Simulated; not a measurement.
# C₃H₁₀O₄Sn: single points with varied inputs

How do the results and run time of C₃H₁₀O₄Sn respond when the settings are drawn wide?

The runs use an electronic-structure code, Gaussian basis; the settings change from run to run.

### Step 1. The relaxed structure

An earlier PBE0-D4 in a triple-zeta def2 set relaxation fixed the geometry. Sn takes a core potential in def2 sets; no spin-orbit term is included.

SMILES `C[O][Sn]([OH])([O]C)[O]C`, 18 atoms, charge 0, spin multiplicity 1.

Atoms are counted from 1 here; the program's logs count them from 0.

Bond lengths: C1–O2 1.414 Å, C1–H9 1.097 Å, C1–H10 1.095 Å, C1–H11 1.093 Å, O2–Sn3 1.942 Å, Sn3–O4 1.937 Å, Sn3–O5 1.949 Å, Sn3–O7 1.943 Å, O4–H12 0.961 Å, O5–C6 1.412 Å, C6–H13 1.093 Å, C6–H14 1.096 Å, C6–H15 1.097 Å, O7–C8 1.411 Å, C8–H16 1.097 Å, C8–H17 1.093 Å, C8–H18 1.097 Å. Angles: O2–C1–H9 111.7°, O2–C1–H10 112.6°, O2–C1–H11 107.6°, H9–C1–H10 108.4°, H9–C1–H11 108.1°, H10–C1–H11 108.4°, C1–O2–Sn3 121.2°, O2–Sn3–O4 108.0°, O2–Sn3–O5 105.6°, O2–Sn3–O7 115.3°, O4–Sn3–O5 114.3°, O4–Sn3–O7 105.5°, O5–Sn3–O7 108.3°, Sn3–O4–H12 111.5°, Sn3–O5–C6 120.5°, O5–C6–H13 107.8°, O5–C6–H14 112.0°, O5–C6–H15 112.5° and more.

### Step 2. CCSD(T)/def2-TZVP

Contents of in.yaml:

```yaml
crystal:
  periodic: [false, false, false]
  atoms:
    - {symbol: C, position_ang: [-0.112955, -1.897233, -1.895843]}
    - {symbol: O, position_ang: [1.045971, -1.222696, -1.447021]}
    - {symbol: Sn, position_ang: [0.923636, 0.284490, -0.228273]}
    - {symbol: O, position_ang: [2.442918, 1.442138, -0.550995]}
    - {symbol: O, position_ang: [-0.804235, 1.111092, -0.589830]}
    - {symbol: C, position_ang: [-1.218534, 2.251556, 0.131785]}
    - {symbol: O, position_ang: [1.003603, -0.164812, 1.660704]}
    - {symbol: C, position_ang: [-0.019146, -0.948409, 2.236595]}
    - {symbol: H, position_ang: [-0.525150, -2.553922, -1.120323]}
    - {symbol: H, position_ang: [-0.900693, -1.209190, -2.220243]}
    - {symbol: H, position_ang: [0.174942, -2.518344, -2.747949]}
    - {symbol: H, position_ang: [2.876857, 1.229631, -1.382201]}
    - {symbol: H, position_ang: [-2.250600, 2.470815, -0.154268]}
    - {symbol: H, position_ang: [-0.605703, 3.130139, -0.101011]}
    - {symbol: H, position_ang: [-1.193427, 2.093237, 1.217056]}
    - {symbol: H, position_ang: [0.031220, -1.993876, 1.908493]}
    - {symbol: H, position_ang: [0.116841, -0.927989, 3.320948]}
    - {symbol: H, position_ang: [-1.023146, -0.565527, 2.014075]}
basis:
  gaussian: {orbitals: def2-TZVP}
hamiltonian: {xc: {name: HF}}
correlation: {method: ccsd_t}
```

Started as:

```console
dft run in.yaml --threads 4 --pin off --events-out ev --progress --plain --max-ram 41984MiB --backend cuda --devices 0, --max-vram 37GiB
```

Output:

```text
Functional definition: HF
  name "HF"
  cite "Fock, Z. Phys. 61, 126 (1930) doi:10.1007/BF01340294"
  parent pbe
  exchange = exact_x
  correlation = 0
2387 factors; integrals over basis functions are off by at most 1.3e-3 eV
mean field evaluation 1: about -17201.3936 eV, gradient 6.3e1 eV
mean field evaluation 2: about -17201.8301 eV, gradient 6.4e1 eV
mean field evaluation 4: about -17209.2006 eV, gradient 5.1e0 eV
mean field evaluation 8: about -17209.2968 eV, gradient 2.9e-1 eV
mean field evaluation 16: about -17201.3937 eV, gradient 6.3e1 eV
mean field -17209.29707788 eV, -632.4300027315 hartree, gradient 2.6e-6 eV, S^2 0.000000; 0 other end points of the search recorded, 0 dependent functions left out
11 core orbitals not correlated: weight in the atoms' cores, before any rotation towards them, 1.000 or more for the frozen orbitals, at most 0.000 for the correlated occupied ones
reference -17209.29707788 eV, -632.4300027315 hartree; 30, 30 occupied and 286, 286 virtual orbitals, 2387 factors
second order -48.28975183 eV of doubles, -0.00000000 eV of singles
cycle   1  -47.74863945 eV  change    5.4e-1 eV  update   1.7e-1
cycle   2  -48.95018845 eV  change    -1.2e0 eV  update   5.0e-2
cycle   3  -49.24478549 eV  change   -2.9e-1 eV  update   2.7e-2
cycle   4  -49.22012706 eV  change    2.5e-2 eV  update   7.0e-3
cycle   5  -49.21625584 eV  change    3.9e-3 eV  update   3.7e-3
cycle   6  -49.21934342 eV  change   -3.1e-3 eV  update   1.3e-3
cycle   7  -49.21871266 eV  change    6.3e-4 eV  update   5.4e-4
cycle   8  -49.21845440 eV  change    2.6e-4 eV  update   1.5e-4
cycle   9  -49.21854494 eV  change   -9.1e-5 eV  update   6.8e-5
cycle  10  -49.21854702 eV  change   -2.1e-6 eV  update   2.2e-5
perturbative correction -1.81649213 eV, -0.0667548544 hartree
Total energy: -17260.33211703 eV, -634.3055058274 hartree
```

It took 19 s on 1 × H100 (card shared with other runs) with 4 threads of AMD EPYC 7R13, shared host.

T1 0.014.

### Step 3. wB97X-V/def2-SVPD

in.yaml, as its differences from that of step 2:

```diff
@@ -22,4 +22,4 @@
 basis:
-  gaussian: {orbitals: def2-TZVP}
-hamiltonian: {xc: {name: HF}}
-correlation: {method: ccsd_t}
+  gaussian: {orbitals: def2-SVPD}
+hamiltonian: {xc: {name: wB97X-V}}
+output: {forces: true}
```

Started as:

```console
dft run in.yaml --threads 4 --pin off --events-out ev --progress --plain --max-ram 41984MiB --backend cpu
```

Output:

```text
Functional definition: wB97X-V
  name "wB97X-V"
  cite "Mardirossian & Head-Gordon, Phys. Chem. Chem. Phys. 16, 9904 (2014) doi:10.1039/C3CP54374A"
  cite "Becke, J. Chem. Phys. 107, 8554 (1997) doi:10.1063/1.475007"
  cite "Vydrov & Van Voorhis, J. Chem. Phys. 133, 244103 (2010) doi:10.1063/1.3521275"
  parameter omega = 0.3/bohr
  parameter cx = 0.167
  parameter cx1 = 0.603
  parameter cx2 = 1.194
  parameter css0 = 0.556
  parameter css1 = -0.257
  parameter cos0 = 1.219
  parameter cos1 = -1.850
  parameter b = 6.0
  parameter c = 0.01
  exchange = spin_sum(e_x_unif_sr(omega)*poly(b97_u_x, 1 - cx, cx1, cx2)) + cx*exact_x_sr(omega) + exact_x_lr(omega)
  correlation = spin_sum(e_c_pw_same_spin*poly(b97_u_same, css0, css1))
      + integral(e_c_pw_opposite_spin*poly(b97_u_opposite, cos0, cos1)) + vv10(b, c)
2280 factors; their error is unknown
864 factors; integrals over basis functions are off by at most 6.7e-6 eV
mean field evaluation 1: about -17270.9019 eV, gradient 7.8e1 eV
mean field evaluation 2: about -17269.2153 eV, gradient 8.7e1 eV
mean field evaluation 4: about -17282.0525 eV, gradient 1.9e0 eV
mean field evaluation 8: about -17282.0679 eV, gradient 4.5e-2 eV
mean field evaluation 16: about -17282.0736 eV, gradient 7.1e-5 eV
mean field -17282.07357690 eV, -635.1044897408 hartree, gradient 4.4e-5 eV, S^2 0.000000; 0 other end points of the search recorded, 0 dependent functions left out
the calculation of the forces begins
reference -17282.07357388 eV, -635.1044896300 hartree; 41, 41 occupied and 223, 223 virtual orbitals, 2280 factors
Total energy: -17282.07357388 eV, -635.1044896300 hartree
Atom 0 at    -0.112955    -1.897233    -1.895843 Å, force     0.061314    -0.062511    -0.045201 eV/Å
Atom 1 at     1.045971    -1.222696    -1.447021 Å, force     0.127302    -0.186852    -0.155827 eV/Å
Atom 2 at     0.923636     0.284490    -0.228273 Å, force    -0.044470    -0.047156     0.049301 eV/Å
Atom 3 at     2.442918     1.442138    -0.550995 Å, force     0.336970     0.293994    -0.005845 eV/Å
Atom 4 at    -0.804235     1.111092    -0.589830 Å, force    -0.237622    -0.034438    -0.136681 eV/Å
Atom 5 at    -1.218534     2.251556     0.131785 Å, force    -0.085983    -0.003253    -0.045921 eV/Å
Atom 6 at     1.003603    -0.164812     1.660704 Å, force     0.100527     0.014481     0.248521 eV/Å
Atom 7 at    -0.019146    -0.948409     2.236595 Å, force     0.049568     0.009558     0.091872 eV/Å
Atom 8 at    -0.525150    -2.553922    -1.120323 Å, force    -0.084900    -0.155369     0.214604 eV/Å
Atom 9 at    -0.900693    -1.209190    -2.220243 Å, force    -0.187819     0.215948    -0.071607 eV/Å
Atom 10 at     0.174942    -2.518344    -2.747949 Å, force     0.052912    -0.156907    -0.213007 eV/Å
Atom 11 at     2.876857     1.229631    -1.382201 Å, force     0.161945     0.050877    -0.146693 eV/Å
Atom 12 at    -2.250600     2.470815    -0.154268 Å, force    -0.258954     0.066539    -0.062863 eV/Å
Atom 13 at    -0.605703     3.130139    -0.101011 Å, force     0.176867     0.207642    -0.077254 eV/Å
Atom 14 at    -1.193427     2.093237     1.217056 Å, force     0.026305    -0.074922     0.276571 eV/Å
Atom 15 at     0.031220    -1.993876     1.908493 Å, force     0.037630    -0.262896    -0.102554 eV/Å
Atom 16 at     0.116841    -0.927989     3.320948 Å, force     0.018165    -0.006703     0.271174 eV/Å
Atom 17 at    -1.023146    -0.565527     2.014075 Å, force    -0.249758     0.131969    -0.088589 eV/Å
Dipole moment:    -0.380039    -0.130599    -0.078925 e Å
```

It took 18 s on 4 threads of AMD EPYC 7R13, shared host; peak memory 1.6 GiB.

Largest force 0.447 eV/Å, dipole 1.97 D.

### Step 4. RPA/def2-SVP

Set apart from the defaults: correlated electrons set to all.

in.yaml, as its differences from that of step 3:

```diff
@@ -22,4 +22,4 @@
 basis:
-  gaussian: {orbitals: def2-SVPD}
-hamiltonian: {xc: {name: wB97X-V}}
-output: {forces: true}
+  gaussian: {orbitals: def2-SVP}
+hamiltonian: {xc: {name: r2SCAN}}
+correlation: {method: rpa, electrons: all}
```

Same command.

Output:

```text
Functional definition: r2SCAN
  name "r2SCAN"
  cite "Furness, Kaplan, Ning, Perdew & Sun, J. Phys. Chem. Lett. 11, 8208 (2020) doi:10.1021/acs.jpclett.0c02405"
  cite "Furness, Kaplan, Ning, Perdew & Sun, J. Phys. Chem. Lett. 11, 9248 (2020) doi:10.1021/acs.jpclett.0c03077"
  parent r2scan
  parameter k0 = 0.174
  parameter k1 = 0.065
  parameter a1 = 4.9479
  exchange = r2scan_x(k0 = k0, k1 = k1, a1 = a1)
  correlation = r2scan_c
1811 factors; integrals over basis functions are off by at most 1.5e-3 eV
mean field evaluation 1: about -17261.7862 eV, gradient 9.7e1 eV
mean field evaluation 2: about -17261.7899 eV, gradient 9.7e1 eV
mean field evaluation 4: about -17280.0282 eV, gradient 2.0e1 eV
mean field evaluation 8: about -17280.8714 eV, gradient 2.7e-1 eV
mean field evaluation 16: about -17280.8641 eV, gradient 3.7e-4 eV
mean field -17280.86407883 eV, -635.0600415068 hartree, gradient 1.4e-6 eV, S^2 0.000000; 0 other end points of the search recorded, 0 dependent functions left out
reference -17193.02257409 eV, -631.8319257485 hartree; 41, 41 occupied and 133, 133 virtual orbitals, 1811 factors
Total energy: -17247.17166422 eV, -633.8218681072 hartree
```

Wall time 7.5 s (4 threads of AMD EPYC 7R13, shared host).

### Step 5. B97/def2-SVPD

Set apart from the defaults: unrestricted orbitals, coordinates scaled by 0.92, a grid of angular degree 11.

Contents of in.yaml:

```yaml
crystal:
  periodic: [false, false, false]
  atoms:
    - {symbol: C, position_ang: [-0.103918, -1.745455, -1.744175]}
    - {symbol: O, position_ang: [0.962293, -1.124880, -1.331259]}
    - {symbol: Sn, position_ang: [0.849745, 0.261731, -0.210011]}
    - {symbol: O, position_ang: [2.247484, 1.326767, -0.506915]}
    - {symbol: O, position_ang: [-0.739896, 1.022204, -0.542643]}
    - {symbol: C, position_ang: [-1.121051, 2.071431, 0.121242]}
    - {symbol: O, position_ang: [0.923315, -0.151627, 1.527848]}
    - {symbol: C, position_ang: [-0.017615, -0.872536, 2.057668]}
    - {symbol: H, position_ang: [-0.483138, -2.349608, -1.030697]}
    - {symbol: H, position_ang: [-0.828637, -1.112454, -2.042623]}
    - {symbol: H, position_ang: [0.160946, -2.316877, -2.528113]}
    - {symbol: H, position_ang: [2.646709, 1.131260, -1.271625]}
    - {symbol: H, position_ang: [-2.070552, 2.273150, -0.141926]}
    - {symbol: H, position_ang: [-0.557247, 2.879728, -0.092930]}
    - {symbol: H, position_ang: [-1.097953, 1.925778, 1.119691]}
    - {symbol: H, position_ang: [0.028723, -1.834366, 1.755814]}
    - {symbol: H, position_ang: [0.107494, -0.853749, 3.055272]}
    - {symbol: H, position_ang: [-0.941294, -0.520285, 1.852949]}
basis:
  gaussian: {orbitals: def2-SVPD, final_grid: {core_spheres: 5, valence_spheres: 4, degree: 11}}
magnetization: {spin_polarized: true, initial_magnetization: 0}
hamiltonian: {xc: {name: B97}}
output: {forces: true}
```

The command is unchanged.

Output:

```text
Functional definition: B97
  name "B97"
  cite "Becke, J. Chem. Phys. 107, 8554 (1997) doi:10.1063/1.475007"
  parameter cx = 0.1943
  parameter cx0 = 0.8094
  parameter cx1 = 0.5073
  parameter cx2 = 0.7481
  parameter css0 = 0.1737
  parameter css1 = 2.3487
  parameter css2 = -2.4868
  parameter cos0 = 0.9454
  parameter cos1 = 0.7471
  parameter cos2 = -4.5961
  exchange = spin_sum(e_x_unif_s*poly(b97_u_x, cx0, cx1, cx2)) + cx*exact_x
  correlation = spin_sum(e_c_pw_same_spin*poly(b97_u_same, css0, css1, css2))
      + integral(e_c_pw_opposite_spin*poly(b97_u_opposite, cos0, cos1, cos2))
2289 factors; their error is unknown
mean field evaluation 1: about -17255.9576 eV, gradient 7.5e1 eV
mean field evaluation 2: about -17231.1943 eV, gradient 1.1e2 eV
mean field evaluation 4: about -17277.4226 eV, gradient 3.6e0 eV
mean field evaluation 8: about -17277.4751 eV, gradient 9.6e-2 eV
mean field evaluation 16: about -17277.5068 eV, gradient 2.4e-4 eV
mean field -17277.50682984 eV, -634.9366648818 hartree, gradient 2.0e-5 eV, S^2 0.000000; 0 other end points of the search recorded, 0 dependent functions left out
the calculation of the forces begins
reference -17277.50686385 eV, -634.9366661318 hartree; 41, 41 occupied and 223, 223 virtual orbitals, 2289 factors
Total energy: -17277.50686385 eV, -634.9366661318 hartree
Atom 0 at    -0.103918    -1.745455    -1.744175 Å, force    -0.686621    -0.869723    -0.525662 eV/Å
Atom 1 at     0.962293    -1.124880    -1.331259 Å, force     4.863830    -2.030485    -1.877579 eV/Å
Atom 2 at     0.849745     0.261731    -0.210011 Å, force     0.284470     0.051712    -0.036963 eV/Å
Atom 3 at     2.247484     1.326767    -0.506915 Å, force     2.865677     5.094083     3.175281 eV/Å
Atom 4 at    -0.739896     1.022204    -0.542643 Å, force    -3.603767    -2.162582    -4.074184 eV/Å
Atom 5 at    -1.121051     2.071431     0.121242 Å, force    -0.730529     1.030243     0.160326 eV/Å
Atom 6 at     0.923315    -0.151627     1.527848 Å, force     4.391980     1.719428     3.587442 eV/Å
Atom 7 at    -0.017615    -0.872536     2.057668 Å, force    -0.635436    -0.557456     0.723525 eV/Å
Atom 8 at    -0.483138    -2.349608    -1.030697 Å, force    -1.829764    -2.741823     2.814413 eV/Å
Atom 9 at    -0.828637    -1.112454    -2.042623 Å, force    -3.239002     2.485071    -1.415169 eV/Å
Atom 10 at     0.160946    -2.316877    -2.528113 Å, force     0.792378    -2.533102    -3.414754 eV/Å
Atom 11 at     2.646709     1.131260    -1.271625 Å, force     2.997767    -0.750460    -4.692119 eV/Å
Atom 12 at    -2.070552     2.273150    -0.141926 Å, force    -4.094219     1.288223    -0.802189 eV/Å
Atom 13 at    -0.557247     2.879728    -0.092930 Å, force     2.461867     3.486519    -0.694124 eV/Å
Atom 14 at    -1.097953     1.925778     1.119691 Å, force    -0.127750    -0.371603     4.395274 eV/Å
Atom 15 at     0.028723    -1.834366     1.755814 Å, force     0.144100    -4.212461    -1.033625 eV/Å
Atom 16 at     0.107494    -0.853749     3.055272 Å, force     0.115661    -0.206099     4.379457 eV/Å
Atom 17 at    -0.941294    -0.520285     1.852949 Å, force    -3.970640     1.280518    -0.669351 eV/Å
Dipole moment:    -0.284031    -0.114035    -0.106896 e Å
```

Run time: 9 s. Hardware: 4 threads of AMD EPYC 7R13, shared host; peak memory 1.4 GiB.

Largest force 6.652 eV/Å, dipole 1.56 D, ⟨S²⟩ 0.000.

### Step 6. CAM-B3LYP/def2-TZVP

Set apart from the defaults: density fitting with def2-universal-jkfit, a grid of angular degree 47, high accuracy.

Contents of in.yaml:

```yaml
crystal:
  periodic: [false, false, false]
  atoms:
    - {symbol: C, position_ang: [-0.112955, -1.897233, -1.895843]}
    - {symbol: O, position_ang: [1.045971, -1.222696, -1.447021]}
    - {symbol: Sn, position_ang: [0.923636, 0.284490, -0.228273]}
    - {symbol: O, position_ang: [2.442918, 1.442138, -0.550995]}
    - {symbol: O, position_ang: [-0.804235, 1.111092, -0.589830]}
    - {symbol: C, position_ang: [-1.218534, 2.251556, 0.131785]}
    - {symbol: O, position_ang: [1.003603, -0.164812, 1.660704]}
    - {symbol: C, position_ang: [-0.019146, -0.948409, 2.236595]}
    - {symbol: H, position_ang: [-0.525150, -2.553922, -1.120323]}
    - {symbol: H, position_ang: [-0.900693, -1.209190, -2.220243]}
    - {symbol: H, position_ang: [0.174942, -2.518344, -2.747949]}
    - {symbol: H, position_ang: [2.876857, 1.229631, -1.382201]}
    - {symbol: H, position_ang: [-2.250600, 2.470815, -0.154268]}
    - {symbol: H, position_ang: [-0.605703, 3.130139, -0.101011]}
    - {symbol: H, position_ang: [-1.193427, 2.093237, 1.217056]}
    - {symbol: H, position_ang: [0.031220, -1.993876, 1.908493]}
    - {symbol: H, position_ang: [0.116841, -0.927989, 3.320948]}
    - {symbol: H, position_ang: [-1.023146, -0.565527, 2.014075]}
basis:
  gaussian: {orbitals: def2-TZVP, fitting: {mean_field: def2-universal-jkfit}, final_grid: {core_spheres: 20, valence_spheres: 16, degree: 47}}
hamiltonian: {xc: {name: CAM-B3LYP}}
accuracy: high
output: {forces: true}
```

Started as:

```console
dft run in.yaml --threads 4 --pin off --events-out ev --progress --plain --max-ram 41984MiB --backend cuda --devices 0, --max-vram 37GiB
```

Output:

```text
Functional definition: CAM-B3LYP
  name "CAM-B3LYP"
  cite "Yanai, Tew & Handy, Chem. Phys. Lett. 393, 51 (2004) doi:10.1016/j.cplett.2004.06.011"
  cite "Iikura, Tsuneda, Yanai & Hirao, J. Chem. Phys. 115, 3540 (2001) doi:10.1063/1.1383587"
  cite "Becke, Phys. Rev. A 38, 3098 (1988) doi:10.1103/PhysRevA.38.3098"
  cite "Lee, Yang & Parr, Phys. Rev. B 37, 785 (1988) doi:10.1103/PhysRevB.37.785"
  cite "Vosko, Wilk & Nusair, Can. J. Phys. 58, 1200 (1980) doi:10.1139/p80-159"
  parameter alpha = 0.19
  parameter beta = 0.46
  parameter omega = 0.33/bohr
  parameter ac = 0.81
  # Exact exchange under (alpha + beta erf(omega r))/r, Becke's under what is left of 1/r.
  exchange = (1 - alpha - beta)*b88_x + beta*b88_x_sr(omega) + alpha*exact_x + beta*exact_x_lr(omega)
  correlation = (1 - ac)*vwn5_c + ac*lyp_c
931 factors; integrals over basis functions are off by at most 8.8e-1 eV
931 factors; integrals over basis functions are off by at most 7.9e-8 eV
mean field evaluation 1: about -17278.4888 eV, gradient 9.6e1 eV
mean field evaluation 2: about -17267.4410 eV, gradient 1.3e2 eV
mean field evaluation 4: about -17294.4516 eV, gradient 3.4e0 eV
mean field evaluation 8: about -17294.4763 eV, gradient 1.3e-1 eV
mean field evaluation 16: about -17294.4763 eV, gradient 4.8e-5 eV
mean field -17294.47634542 eV, -635.5602830772 hartree, gradient 5.3e-8 eV, S^2 0.000000; 0 other end points of the search recorded, 0 dependent functions left out
the calculation of the forces begins
reference -17294.47637390 eV, -635.5602841236 hartree; 41, 41 occupied and 286, 286 virtual orbitals, 931 factors
Total energy: -17294.47637390 eV, -635.5602841236 hartree
Atom 0 at    -0.112955    -1.897233    -1.895843 Å, force    -0.162806    -0.169165    -0.136016 eV/Å
Atom 1 at     1.045971    -1.222696    -1.447021 Å, force     0.030632     0.134599     0.109781 eV/Å
Atom 2 at     0.923636     0.284490    -0.228273 Å, force     0.060568    -0.001443     0.005038 eV/Å
Atom 3 at     2.442918     1.442138    -0.550995 Å, force    -0.074008    -0.047746     0.012229 eV/Å
Atom 4 at    -0.804235     1.111092    -0.589830 Å, force     0.141615    -0.105158    -0.001376 eV/Å
Atom 5 at    -1.218534     2.251556     0.131785 Å, force    -0.149171     0.214615     0.087422 eV/Å
Atom 6 at     1.003603    -0.164812     1.660704 Å, force     0.023033     0.056815    -0.161916 eV/Å
Atom 7 at    -0.019146    -0.948409     2.236595 Å, force    -0.142038    -0.135675     0.189631 eV/Å
Atom 8 at    -0.525150    -2.553922    -1.120323 Å, force     0.041640     0.049193    -0.051647 eV/Å
Atom 9 at    -0.900693    -1.209190    -2.220243 Å, force     0.071228    -0.037084     0.029528 eV/Å
Atom 10 at     0.174942    -2.518344    -2.747949 Å, force    -0.025625     0.040342     0.061162 eV/Å
Atom 11 at     2.876857     1.229631    -1.382201 Å, force     0.069404     0.030087    -0.042166 eV/Å
Atom 12 at    -2.250600     2.470815    -0.154268 Å, force     0.072703    -0.009465     0.022846 eV/Å
Atom 13 at    -0.605703     3.130139    -0.101011 Å, force    -0.036558    -0.071590     0.006190 eV/Å
Atom 14 at    -1.193427     2.093237     1.217056 Å, force     0.003197    -0.003837    -0.082775 eV/Å
Atom 15 at     0.031220    -1.993876     1.908493 Å, force     0.010479     0.076465     0.017751 eV/Å
Atom 16 at     0.116841    -0.927989     3.320948 Å, force    -0.014234    -0.007121    -0.075448 eV/Å
Atom 17 at    -1.023146    -0.565527     2.014075 Å, force     0.079940    -0.013832     0.009765 eV/Å
Dipole moment:    -0.371325    -0.131876    -0.091135 e Å
```

It took 3.2 s on 1 × H100 (card shared with other runs) with 4 threads of AMD EPYC 7R13, shared host.

Largest force 0.276 eV/Å, dipole 1.94 D.

(Continued in part 2 of 2.)
